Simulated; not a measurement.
Molecular dynamics of ZrO2

The input (input.yaml):

```yaml
crystal:
  lattice:
    - [0.0, 3.612212, 5.684596]
    - [8.031685, 0.0, 5.684596]
    - [8.031685, 3.612212, 0.0]
  atoms:
    - { symbol: Zr, position: [0.7817609, 0.3621932, 0.4682391] }
    - { symbol: Zr, position: [0.1378068, 0.2182391, 0.1121932] }
    - { symbol: Zr, position: [0.3621932, 0.2817609, 0.3878068] }
    - { symbol: Zr, position: [0.7182391, 0.1378068, 0.0317609] }
    - { symbol: O, position: [0.1242328, 0.984213, 0.1257672] }
    - { symbol: O, position: [0.2621564, 0.8687927, 0.4878436] }
    - { symbol: O, position: [0.1312073, 0.2378436, 0.6187927] }
    - { symbol: O, position: [0.015787, 0.3757672, 0.234213] }
    - { symbol: O, position: [0.484213, 0.1242328, 0.265787] }
    - { symbol: O, position: [0.3687927, 0.2621564, 0.8812073] }
    - { symbol: O, position: [0.2378436, 0.6312073, 0.0121564] }
    - { symbol: O, position: [0.3757672, 0.515787, 0.3742328] }
    - { symbol: Zr, position: [0.2817609, 0.8621932, 0.9682391] }
    - { symbol: Zr, position: [0.6378068, 0.7182391, 0.6121932] }
    - { symbol: Zr, position: [0.8621932, 0.7817609, 0.8878068] }
    - { symbol: Zr, position: [0.2182391, 0.6378068, 0.5317609] }
    - { symbol: O, position: [0.6242328, 0.484213, 0.6257672] }
    - { symbol: O, position: [0.7621564, 0.3687927, 0.9878436] }
    - { symbol: O, position: [0.6312073, 0.7378436, 0.1187927] }
    - { symbol: O, position: [0.515787, 0.8757672, 0.734213] }
    - { symbol: O, position: [0.984213, 0.6242328, 0.765787] }
    - { symbol: O, position: [0.8687927, 0.7621564, 0.3812073] }
    - { symbol: O, position: [0.7378436, 0.1312073, 0.5121564] }
    - { symbol: O, position: [0.8757672, 0.015787, 0.8742328] }
basis:
  ecutwfc: 420.0
kpoints:
  mp_grid: { grid: [3, 3, 3] }
hamiltonian:
  xc: pbesol
  pseudopotentials: { kind: paw, paw: { folder: soft_1 } }
scf:
  occupations: { method: fermi_dirac, width: 0.36 }
  lower_state_search: "off"
md:
  timestep: 0.75
  n_steps: 110
  ensemble: nvt_langevin
  temperature: 4200.0
  initial_velocities: maxwell_boltzmann
  seed: 883436
  friction: 0.02
```

Run as:

```bash
$ dft run input.yaml --threads 4 --pin off --max-ram 10240MiB --backend cpu --events-out ev --progress --plain --runs-dir out
```

It starts from an unrelaxed structure (largest force component 1.19 eV/Å).

Output, in part (one step line in 2):

```
md step     0: t =     0.00 fs  T =  4025.0 K  F+E_penalty+E_count = -42041.61063839 eV  E_kin = 12.486516 eV  (9 SCF iters)
md step     2: t =     1.50 fs  T =  4189.1 K  F+E_penalty+E_count = -42041.48493925 eV  E_kin = 12.995586 eV  (8 SCF iters)
md step     4: t =     3.00 fs  T =  4694.5 K  F+E_penalty+E_count = -42041.17657808 eV  E_kin = 14.563533 eV  (9 SCF iters)
md step     6: t =     4.50 fs  T =  4593.9 K  F+E_penalty+E_count = -42040.64125509 eV  E_kin = 14.251409 eV  (7 SCF iters)
md step     8: t =     6.00 fs  T =  4378.3 K  F+E_penalty+E_count = -42039.95609507 eV  E_kin = 13.582477 eV  (7 SCF iters)
md step    10: t =     7.50 fs  T =  3909.2 K  F+E_penalty+E_count = -42039.16495758 eV  E_kin = 12.127260 eV  (9 SCF iters)
md step    12: t =     9.00 fs  T =  3771.2 K  F+E_penalty+E_count = -42038.28868754 eV  E_kin = 11.699261 eV  (6 SCF iters)
md step    14: t =    10.50 fs  T =  3065.2 K  F+E_penalty+E_count = -42037.38611986 eV  E_kin = 9.508839 eV  (6 SCF iters)
md step    16: t =    12.00 fs  T =  3349.3 K  F+E_penalty+E_count = -42036.47957678 eV  E_kin = 10.390473 eV  (6 SCF iters)
md step    18: t =    13.50 fs  T =  2750.2 K  F+E_penalty+E_count = -42035.59386253 eV  E_kin = 8.531662 eV  (7 SCF iters)
md step    20: t =    15.00 fs  T =  2554.0 K  F+E_penalty+E_count = -42034.82120381 eV  E_kin = 7.923218 eV  (9 SCF iters)
md step    22: t =    16.50 fs  T =  2273.3 K  F+E_penalty+E_count = -42034.22958311 eV  E_kin = 7.052266 eV  (7 SCF iters)
md step    24: t =    18.00 fs  T =  2305.5 K  F+E_penalty+E_count = -42033.93141776 eV  E_kin = 7.152166 eV  (7 SCF iters)
md step    26: t =    19.50 fs  T =  2244.6 K  F+E_penalty+E_count = -42033.78909255 eV  E_kin = 6.963204 eV  (7 SCF iters)
md step    28: t =    21.00 fs  T =  2174.2 K  F+E_penalty+E_count = -42033.77502867 eV  E_kin = 6.744887 eV  (7 SCF iters)
md step    30: t =    22.50 fs  T =  2205.3 K  F+E_penalty+E_count = -42033.80703335 eV  E_kin = 6.841295 eV  (9 SCF iters)
md step    32: t =    24.00 fs  T =  2578.4 K  F+E_penalty+E_count = -42033.73186335 eV  E_kin = 7.998945 eV  (8 SCF iters)
md step    34: t =    25.50 fs  T =  2664.5 K  F+E_penalty+E_count = -42033.46956073 eV  E_kin = 8.266063 eV  (7 SCF iters)
md step    36: t =    27.00 fs  T =  2819.3 K  F+E_penalty+E_count = -42033.03677351 eV  E_kin = 8.746072 eV  (7 SCF iters)
md step    38: t =    28.50 fs  T =  2461.8 K  F+E_penalty+E_count = -42032.46088139 eV  E_kin = 7.637185 eV  (7 SCF iters)
md step    40: t =    30.00 fs  T =  2426.7 K  F+E_penalty+E_count = -42031.73974886 eV  E_kin = 7.528202 eV  (9 SCF iters)
md step    42: t =    31.50 fs  T =  2322.7 K  F+E_penalty+E_count = -42031.17386639 eV  E_kin = 7.205446 eV  (7 SCF iters)
md step    44: t =    33.00 fs  T =  2645.8 K  F+E_penalty+E_count = -42031.04115586 eV  E_kin = 8.207880 eV  (7 SCF iters)
md step    46: t =    34.50 fs  T =  2713.0 K  F+E_penalty+E_count = -42031.23427308 eV  E_kin = 8.416318 eV  (7 SCF iters)
md step    48: t =    36.00 fs  T =  2953.1 K  F+E_penalty+E_count = -42031.79424282 eV  E_kin = 9.161225 eV  (7 SCF iters)
md step    50: t =    37.50 fs  T =  3484.2 K  F+E_penalty+E_count = -42032.46319284 eV  E_kin = 10.808840 eV  (9 SCF iters)
md step    52: t =    39.00 fs  T =  3656.7 K  F+E_penalty+E_count = -42033.02648381 eV  E_kin = 11.343952 eV  (6 SCF iters)
md step    54: t =    40.50 fs  T =  3951.9 K  F+E_penalty+E_count = -42033.46043183 eV  E_kin = 12.259823 eV  (7 SCF iters)
md step    56: t =    42.00 fs  T =  4158.0 K  F+E_penalty+E_count = -42033.76172587 eV  E_kin = 12.899263 eV  (6 SCF iters)
md step    58: t =    43.50 fs  T =  4348.8 K  F+E_penalty+E_count = -42033.92169015 eV  E_kin = 13.491176 eV  (7 SCF iters)
md step    60: t =    45.00 fs  T =  4810.1 K  F+E_penalty+E_count = -42033.86949357 eV  E_kin = 14.922132 eV  (9 SCF iters)
md step    62: t =    46.50 fs  T =  4712.0 K  F+E_penalty+E_count = -42033.69071728 eV  E_kin = 14.617872 eV  (7 SCF iters)
md step    64: t =    48.00 fs  T =  4913.9 K  F+E_penalty+E_count = -42033.44237323 eV  E_kin = 15.244180 eV  (7 SCF iters)
md step    66: t =    49.50 fs  T =  5027.2 K  F+E_penalty+E_count = -42033.11342703 eV  E_kin = 15.595687 eV  (7 SCF iters)
md step    68: t =    51.00 fs  T =  4617.3 K  F+E_penalty+E_count = -42032.67434883 eV  E_kin = 14.323907 eV  (7 SCF iters)
md step    70: t =    52.50 fs  T =  4903.8 K  F+E_penalty+E_count = -42032.09471555 eV  E_kin = 15.212812 eV  (8 SCF iters)
md step    72: t =    54.00 fs  T =  4628.7 K  F+E_penalty+E_count = -42031.43331507 eV  E_kin = 14.359454 eV  (6 SCF iters)
md step    74: t =    55.50 fs  T =  4678.2 K  F+E_penalty+E_count = -42030.72038668 eV  E_kin = 14.512847 eV  (6 SCF iters)
md step    76: t =    57.00 fs  T =  4018.9 K  F+E_penalty+E_count = -42029.94909794 eV  E_kin = 12.467561 eV  (6 SCF iters)
md step    78: t =    58.50 fs  T =  4074.6 K  F+E_penalty+E_count = -42029.29131742 eV  E_kin = 12.640236 eV  (6 SCF iters)
md step    80: t =    60.00 fs  T =  4157.8 K  F+E_penalty+E_count = -42028.75716094 eV  E_kin = 12.898379 eV  (9 SCF iters)
md step    82: t =    61.50 fs  T =  3660.4 K  F+E_penalty+E_count = -42028.46583793 eV  E_kin = 11.355460 eV  (6 SCF iters)
md step    84: t =    63.00 fs  T =  3598.9 K  F+E_penalty+E_count = -42028.30816260 eV  E_kin = 11.164601 eV  (7 SCF iters)
md step    86: t =    64.50 fs  T =  3655.8 K  F+E_penalty+E_count = -42028.29263045 eV  E_kin = 11.341247 eV  (6 SCF iters)
md step    88: t =    66.00 fs  T =  3661.7 K  F+E_penalty+E_count = -42028.33009066 eV  E_kin = 11.359344 eV  (7 SCF iters)
md step    90: t =    67.50 fs  T =  3867.1 K  F+E_penalty+E_count = -42028.37679599 eV  E_kin = 11.996818 eV  (9 SCF iters)
md step    92: t =    69.00 fs  T =  4038.8 K  F+E_penalty+E_count = -42028.53020879 eV  E_kin = 12.529236 eV  (6 SCF iters)
md step    94: t =    70.50 fs  T =  3915.2 K  F+E_penalty+E_count = -42028.77642354 eV  E_kin = 12.145958 eV  (6 SCF iters)
md step    96: t =    72.00 fs  T =  4375.3 K  F+E_penalty+E_count = -42028.92029589 eV  E_kin = 13.573334 eV  (6 SCF iters)
md step    98: t =    73.50 fs  T =  4313.4 K  F+E_penalty+E_count = -42028.95397485 eV  E_kin = 13.381104 eV  (6 SCF iters)
md step   100: t =    75.00 fs  T =  4331.7 K  F+E_penalty+E_count = -42028.84881176 eV  E_kin = 13.437920 eV  (8 SCF iters)
md step   102: t =    76.50 fs  T =  3844.0 K  F+E_penalty+E_count = -42028.63486888 eV  E_kin = 11.925071 eV  (7 SCF iters)
md step   104: t =    78.00 fs  T =  4058.3 K  F+E_penalty+E_count = -42028.47577928 eV  E_kin = 12.589819 eV  (7 SCF iters)
md step   106: t =    79.50 fs  T =  3990.4 K  F+E_penalty+E_count = -42028.46914916 eV  E_kin = 12.379318 eV  (7 SCF iters)
md step   108: t =    81.00 fs  T =  3938.7 K  F+E_penalty+E_count = -42028.59497875 eV  E_kin = 12.218650 eV  (7 SCF iters)
md step   110: t =    82.50 fs  T =  4247.1 K  F+E_penalty+E_count = -42028.78443280 eV  E_kin = 13.175385 eV  (10 SCF iters)
```

The run went to its last step. A run of 0.083 ps of so small a system gives no equilibrium averages. Limits of this set-up: PAW files made for another functional.

Mean squared displacements from the first frame to the last, about the centre of mass: Zr 0.19 Å², O 0.43 Å².

Last frame:

```xyz
24
Lattice="0.0000 3.6122 5.6846 8.0317 0.0000 5.6846 8.0317 3.6122 0.0000" Properties=species:S:1:pos:R:3
Zr 6.711 4.876 6.821
Zr 2.805 0.925 2.085
Zr 4.947 2.778 3.740
Zr 0.858 2.193 4.780
O 8.523 0.687 6.465
O 10.347 2.536 6.604
O 6.468 3.031 1.303
O 4.912 1.456 2.196
O 2.798 2.242 3.417
O 9.187 4.311 3.641
O 5.145 1.266 4.866
O 7.696 2.980 4.885
Zr 14.824 5.066 6.601
Zr 10.537 4.106 7.633
Zr 13.479 6.183 9.489
Zr 9.483 2.419 4.824
O 8.827 4.804 6.799
O 10.928 6.327 7.484
O 6.678 2.867 7.988
O 12.585 4.352 7.715
O 11.747 5.481 9.836
O 8.957 3.866 9.384
O 5.630 4.110 5.150
O 7.184 5.827 4.869
```

The run took 31 min on 4 threads of Arm Neoverse V1, on a shared host, peak memory 1.5 GiB.
